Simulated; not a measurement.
# BaVO3: a scan of the volume, part 2 of 2

Aim, for BaVO3: follow energy and moments against volume.

DFT PBE, scalar-relativistic, plane waves, PAW. Earlier steps stand in the parts before.

### Step 9. V/V0 = 1.18, start: ferromagnetic

The input, input.yaml:

```yaml
crystal:
  lattice:
    - [4.2083787386, 0.0, 0.0]
    - [0.0, 4.2083787386, 0.0]
    - [0.0, 0.0, 4.2083787386]
  atoms:
    - { symbol: Ba, position: [0.0, 0.0, 0.0] }
    - { symbol: V, position: [0.5, 0.5, 0.5], spin: 2.0 }
    - { symbol: O, position: [0.5, 0.0, 0.5] }
    - { symbol: O, position: [0.0, 0.5, 0.5] }
    - { symbol: O, position: [0.5, 0.5, 0.0] }
basis:
  ecutwfc: 420
kpoints:
  mp_grid: { grid: [10, 10, 10] }
hamiltonian:
  xc: pbe
scf:
  occupations: { method: gaussian, width: 0.1 }
  lower_state_search: "off"
output:
  forces: true
  stress: true
  eigenvalues: true
  populations: true
magnetization:
  spin_polarized: true
```

Run with:

```bash
$ dft run input.yaml --threads 1 --pin off --max-ram 2560MiB --backend cpu --events-out ev --progress --plain --runs-dir out
```

Log:

```text
Warning: RAYON_NUM_THREADS=1 ignored (pool sized by the plan → 1); use --threads N
Engine: dft, aarch64-unknown-linux-gnu
Pseudopotentials: kind: paw
Pseudopotential: Ba, paw, valence charge 10, recommended cutoff 420 eV (normal), Ba.paw
Pseudopotential: V, paw, valence charge 13, recommended cutoff 420 eV (normal), V.paw
Pseudopotential: O, paw, valence charge 6, recommended cutoff 420 eV (normal), O.paw
Functional definition: PBE
  parameter kappa = 0.804
  parameter beta = 0.06672455060314922
  exchange = pbe_x(kappa = kappa, mu = beta*pi^2/3)
  correlation = pbe_c(beta = beta)
Crystal: 5 atoms, lattice volume = 74.532 Å³
Basis set: ecut = 420 eV, 1419 PW (Γ), exchange–correlation on 60×60×60 points (8 copies of the dense FFT grid, shifted against one another)
Bands: 27, of which v1, the nominal top of the filled ones, is band 21 counted from 1 (20 counted from 0)
Symmetry: 48 space group operations
Space group: Pm-3m (ITA 221), of the structure as read, at distance tolerance 4.2e-5 Å
Magnetic group: BNS 221.92 (UNI 1594), of the structure as read, at distance tolerance 4.2e-5 Å
k-points: 56 of 1000
Non-local potential: Ba, projectors of the file, l = 0: 3, l = 1: 2, l = 2: 2, l = 3: 2
Non-local potential: V, projectors of the file, l = 0: 3, l = 1: 2, l = 2: 3, l = 3: 1
Non-local potential: O, projectors of the file, l = 0: 2, l = 1: 2, l = 2: 1
PAW form: soft (Blöchl's): semilocal exchange-correlation on the pseudo side does not see the compensation charge
PAW one-centre angular grid: Ba, 194 points (default); XC on 64 Gauss nodes
PAW one-centre angular grid: V, 590 points (default); XC on 64 Gauss nodes
PAW one-centre angular grid: O, 110 points (default); XC on 64 Gauss nodes
Initial density: superposition of atomic densities (chi_scale 0.1, normalization cell, long waves kept (reshape's long-wave potential 0.00 eV rms))
Starting moments: Σ|m| = 2 μB on 1 of 5 sites
Initial wavefunctions: pseudopotential atomic-orbital guess
Functional: x = pbe(κ = 0.804, μ = 0.2195149727645171), c = pbe(β = 0.06672455060314922)
SCF iter   1: F=—  HF=-10569.563026 eV  |F-HF|=—  |Δ(HF+E_count)|=         —  Δρ=4.79e-2 (↑4.79e-2 ↓3.81e-2)  dr2=2.61e0  dr2_m=6.52e-1  M=1.000 μB ∫|m|=1.457 μB  β_m=0.30  ethr=3.10e-3  ⟨swp⟩=7.7  Hψ=14887  notcnv=0
preconditioner: auto → Kerker (q_TF=auto, 2.470 Å⁻¹)  [metal: Δε(μ)=0.006 eV  Ē_g=10.308 eV  σ=0.100 eV  W_gap=0.03  n_scr=18 (ndim 8)  ℏωp=23.9 eV  f_vac=0.000  D(μ)=2.84/eV (n_scr^D=26)]
spin=Collinear: Kerker preconditioning applied to the charge; magnetization (m = ρ↑ − ρ↓) channel mixes plain (no charge-response kernel on spin).
SCF iter   2: F=—  HF=-10569.346905 eV  |F-HF|=—  |Δ(HF+E_count)|=   2.16e-1  Δρ=3.38e-2 (↑3.38e-2 ↓2.24e-2)  dr2=1.25e0  dr2_m=3.68e-1  M=1.000 μB ∫|m|=1.397 μB  β_m=0.30  ethr=3.10e-3  ⟨swp⟩=2.9  Hψ=5389  notcnv=0  defer=155
SCF iter   3: F=—  HF=-10569.248673 eV  |F-HF|=—  |Δ(HF+E_count)|=   9.82e-2  Δρ=1.85e-2 (↑1.72e-2 ↓1.85e-2)  dr2=3.95e-1  dr2_m=1.67e-1  M=1.000 μB ∫|m|=1.419 μB  β_m=0.30  ethr=3.04e-3  ⟨swp⟩=2.8  Hψ=4543  notcnv=0  defer=158
SCF iter   4: F=—  HF=-10569.214400 eV  |F-HF|=—  |Δ(HF+E_count)|=   3.43e-2  Δρ=1.44e-2 (↑1.02e-2 ↓1.44e-2)  dr2=1.28e-1  dr2_m=8.51e-2  M=1.000 μB ∫|m|=1.413 μB  β_m=0.30  ethr=9.64e-4  ⟨swp⟩=2.9  Hψ=5164  notcnv=0  defer=158
SCF iter   5: F=—  HF=-10569.186314 eV  |F-HF|=—  |Δ(HF+E_count)|=   2.81e-2  Δρ=8.83e-3 (↑8.83e-3 ↓8.75e-3)  dr2=7.85e-3  dr2_m=4.94e-2  M=1.000 μB ∫|m|=1.395 μB  β_m=0.30  ethr=3.12e-4  ⟨swp⟩=2.4  Hψ=5749  notcnv=0  defer=152
SCF iter   6: F=—  HF=-10569.199941 eV  |F-HF|=—  |Δ(HF+E_count)|=   1.36e-2  Δρ=6.49e-3 (↑6.49e-3 ↓6.49e-3)  dr2=4.51e-3  dr2_m=2.72e-2  M=1.000 μB ∫|m|=1.383 μB  β_m=0.30  ethr=1.91e-5  ⟨swp⟩=1.8  Hψ=3671  notcnv=0  defer=138
SCF iter   7: F=—  HF=-10569.207295 eV  |F-HF|=—  |Δ(HF+E_count)|=   7.35e-3  Δρ=4.78e-3 (↑4.78e-3 ↓4.68e-3)  dr2=1.06e-4  dr2_m=1.52e-2  M=1.000 μB ∫|m|=1.371 μB  β_m=0.30  ethr=1.10e-5  ⟨swp⟩=2.1  Hψ=4877  notcnv=0  defer=138
SCF iter   8: F=—  HF=-10569.210331 eV  |F-HF|=—  |Δ(HF+E_count)|=   3.04e-3  Δρ=3.69e-3 (↑3.69e-3 ↓3.45e-3)  dr2=1.33e-4  dr2_m=8.66e-3  M=1.000 μB ∫|m|=1.363 μB  β_m=0.30  ethr=2.59e-7  ⟨swp⟩=2.2  Hψ=5188  notcnv=0  defer=138
Mixer restart at iter 8: flushing history
spin-set hold released at iteration 8 (site moments contracting): the magnetisation degrees of freedom join the quasi-Newton model from the next iteration; the mixer history was flushed
SCF iter   9: F=—  HF=-10569.212028 eV  |F-HF|=—  |Δ(HF+E_count)|=   1.70e-3  Δρ=2.77e-3 (↑2.77e-3 ↓2.60e-3)  dr2=6.99e-5  dr2_m=4.91e-3  M=1.000 μB ∫|m|=1.356 μB  β_m=0.65  ethr=2.59e-7  ⟨swp⟩=2.0  Hψ=5016  notcnv=0  defer=137
SCF iter  10: F=—  HF=-10569.214206 eV  |F-HF|=—  |Δ(HF+E_count)|=   2.18e-3  Δρ=4.23e-4 (↑4.23e-4 ↓1.32e-4)  dr2=1.13e-4  dr2_m=4.49e-5  M=1.000 μB ∫|m|=1.330 μB  β_m=0.74  ethr=1.70e-7  ⟨swp⟩=2.1  Hψ=5316  notcnv=0  defer=137
SCF iter  11: F=—  HF=-10569.214241 eV  |F-HF|=—  |Δ(HF+E_count)|=   3.55e-5  Δρ=3.48e-4 (↑2.25e-4 ↓3.48e-4)  dr2=2.37e-4  dr2_m=9.28e-6  M=1.000 μB ∫|m|=1.328 μB  β_m=0.64  ethr=1.70e-7  ⟨swp⟩=2.0  Hψ=5222  notcnv=0  defer=136
SCF iter  12: F=—  HF=-10569.214220 eV  |F-HF|=—  |Δ(HF+E_count)|=   2.09e-5  Δρ=9.76e-5 (↑9.76e-5 ↓6.73e-5)  dr2=1.75e-6  dr2_m=4.51e-6  M=1.000 μB ∫|m|=1.325 μB  β_m=0.82  ethr=1.70e-7  ⟨swp⟩=2.4  Hψ=5162  notcnv=0  defer=136
SCF iter  13: F=—  HF=-10569.213830 eV  |F-HF|=—  |Δ(HF+E_count)|=   3.90e-4  Δρ=2.29e-5 (↑1.79e-5 ↓2.29e-5)  dr2=5.64e-7  dr2_m=1.22e-7  M=1.000 μB ∫|m|=1.323 μB  β_m=0.91  ethr=4.28e-9  ⟨swp⟩=2.9  Hψ=5510  notcnv=0  defer=136
SCF iter  14: F=—  HF=-10569.213830 eV  |F-HF|=—  |Δ(HF+E_count)|=   2.05e-7  Δρ=8.32e-6 (↑8.32e-6 ↓5.25e-6)  dr2=1.31e-7  dr2_m=8.29e-9  M=1.000 μB ∫|m|=1.322 μB  β_m=0.95  ethr=1.37e-9  ⟨swp⟩=2.1  Hψ=4579  notcnv=0  defer=136
iter 15 met the thresholds in force, and the SCF goes on: an eigenvalue changes by 1.13 meV, over its tolerance of 0.50 meV (output.eigenvalues, Limitations)
SCF iter  15: F=-10569.213830 eV  HF=-10569.213830 eV  |F-HF|=5.77e-8  |Δ(HF+E_count)|=   1.94e-9  Δρ=4.54e-6 (↑4.54e-6 ↓4.23e-6)  dr2=6.36e-8  dr2_m=3.68e-10  M=1.000 μB ∫|m|=1.322 μB  β_m=0.84  ethr=2.44e-10  ⟨swp⟩=8.8  Hψ=12951  notcnv=0
SCF iter  16: F=-10569.213830 eV  HF=-10569.213830 eV  |F-HF|=3.62e-9  |Δ(HF+E_count)|=   5.38e-9  Δρ=1.25e-6 (↑1.02e-6 ↓1.25e-6)  dr2=4.71e-9  dr2_m=3.71e-11  M=1.000 μB ∫|m|=1.322 μB  ethr=1.55e-10  ⟨swp⟩=2.0  Hψ=7818  notcnv=0
SCF 1 converged in 16 iterations: F = -10569.213830 eV  dr2 = 4.71e-9
SCF converged after 16 iterations
an eigenvalue changed by more than its tolerance at an iteration that met the thresholds in force, so the SCF went on 1 time: the last check found none over its tolerance
Magnetization: 1.0000 μB (21.0000 up, 20.0000 down)
Absolute magnetization: 1.3222 μB (∫|ρ↑−ρ↓|, with the PAW one-centre terms)
Spin contamination: 0.0385 ħ² per cell (⟨S²⟩ above its minimum at these occupations)
Per-site moments (μB) at R_I (Å): [(-0.001031469267629993, 1.2275064218444562), (0.9299189053894074, 0.86797811483625), (-0.04841040721896916, 0.86797811483625), (-0.04841040721896991, 0.86797811483625), (-0.04841040721896952, 0.86797811483625)]
Free energy (F): -10569.213830 eV
Harris-Foulkes:  -10569.213830 eV  (|F-HF|=3.62e-9)
Internal energy: -10569.200413 eV  (E = F + TS)
E sigma→0 (E₀):  -10569.207121 eV
Entropy (-TS):   -0.013418 eV (-2.684 meV/atom)
Fermi energy:    9.363725 eV
--- Per-component energies (eV) ---
  E_band       = -265.325719
  E_kinetic    = 1014.148397
  E_local      = -2625.511255  (includes V_loc(G=0)·N_el)
  E_nonlocal   = 150.442548
  E_hartree    = 1053.967720
  E_xc         = -517.552027
  E_vxc        = -580.125464  (∫ρ·V_xc dr)
  E_paw        = -6807.131263  (= ΣΔE_a)
  E_vpaw       = -332.224840  (= ΣTr[D̂ρ^β])
  E_aug_tail   = 0.007356  (compensation charges beyond the density's cutoff)
  E_ewald      = -2837.571888
  E_smearing   = -0.013418  (= −TS)
  E_closure    = 0.000000  (closes the sum)
  Σ components = -10569.213830   (vs F -10569.213830, Δ=0.00e0)
--- Forces (eV/Å), atoms counted from 1 ---
  atom   1  Ba    -0.00000000     0.00000000    -0.00000000
  atom   2  V      0.00000000    -0.00000000     0.00000000
  atom   3  O      0.00000000    -0.00000000    -0.00000000
  atom   4  O      0.00000000    -0.00000000    -0.00000000
  atom   5  O      0.00000000     0.00000000     0.00000000
  max |Σ_I F_I| component: 2.04e-29 eV/Å
--- Stress (GPa, compression-positive) ---
      -20.119633       0.000000       0.000000
       -0.000000     -20.119633       0.000000
       -0.000000       0.000000     -20.119633
  P = ⅓ Tr σ = -20.1196 GPa (-201.196 kbar)
--- Band table (eV; the first three rows and the last of 112) ---
  k-point 0 ↑: bands = ["-56.8599", "-30.5963", "-30.5963", "-30.5963", "-16.9107", "-8.3812", "-7.6580", "-7.6580", "-2.0454", "-2.0454", "-2.0454", "5.6946", "5.6946", "5.6946", "7.2986", "7.2986", "7.2986", "7.9435", "7.9435", "7.9435", "8.3085", "8.3085", "8.3085", "9.8614", "9.8614", "13.1984", "13.1984"]
  k-point 1 ↑: bands = ["-56.8599", "-30.5971", "-30.5963", "-30.5963", "-16.9059", "-8.3754", "-7.6659", "-7.6561", "-2.0361", "-2.0361", "-2.0261", "5.5563", "5.6848", "5.6848", "7.1415", "7.1415", "7.2351", "7.6857", "7.8287", "7.8287", "8.3128", "8.5683", "8.5683", "9.8616", "10.1400", "13.3419", "13.3527"]
  k-point 2 ↑: bands = ["-56.8599", "-30.5990", "-30.5962", "-30.5962", "-16.8932", "-8.3667", "-7.6787", "-7.6511", "-2.0118", "-2.0118", "-1.9763", "5.2098", "5.6562", "5.6562", "6.8339", "6.8339", "7.0796", "7.2129", "7.6999", "7.6999", "8.3243", "8.9808", "8.9808", "9.8623", "10.6585", "13.7209", "13.7665"]
  k-point 55 ↓: bands = ["-55.7057", "-29.4687", "-29.4687", "-29.4687", "-16.7885", "-7.7467", "-7.7467", "-7.7467", "-2.4608", "-2.4608", "-2.4608", "3.8056", "4.7982", "4.7982", "5.8781", "5.8781", "5.8781", "8.0898", "8.0898", "8.0898", "11.1726", "11.1726", "11.1726", "13.5192", "13.5192", "14.3796", "14.3796"]
--- Löwdin populations: 5 sites ---
  site symbol       q [e]    m [muB]
     0     Ba      8.2419    -0.0005
     1      V     11.7350     1.1755
     2      O      6.8896    -0.0620
     3      O      6.8896    -0.0620
     4      O      6.8896    -0.0620
  spilling = 0.008644 (of n_electrons = 41.000000)
```

It took 43 s on 1 thread of Arm Neoverse N1, shared host; peak memory 0.46 GiB.

This run gives -2113.8414 eV/atom at zero smearing, pressure -20.12 GPa and no gap on the mesh. Site moments in spheres: V +0.93 μB; cell moment 1.00 μB.

### Step 10. What the volume changes

The cell is scaled evenly at fixed fractional positions; V0 is the volume of the base cell. Start: ferromagnetic. The moments by site are integrated in spheres around the atoms, sized by the neighbour distance.

```csv
V/V0,energy above the lowest (meV/atom),pressure (GPa),cell moment (μB),site moments (μB)
0.80,302,52.7,0.18,V +0.13
0.86,113,28.4,0.26,V +0.19
0.92,21.5,11.3,0.30,V +0.23
0.96,0.00,2.7,0.34,V +0.27
1.00,2.50,-4.1,0.41,V +0.34
1.04,24.1,-9.5,0.46,V +0.38
1.10,81.7,-14.6,0.99,V +0.87
1.18,193,-20.1,1.00,V +0.93
```

### Step 11. Outcome

What follows sums up all 2 parts.

| quantity | value |
| --- | --- |
| lowest point, start “ferromagnetic” | V/V0 = 0.96 |

In words: For the start “ferromagnetic” the lowest point lies at V/V0 = 0.96. The pressure passes through zero near V/V0 = 0.976, about 12.33 Å³/atom. 
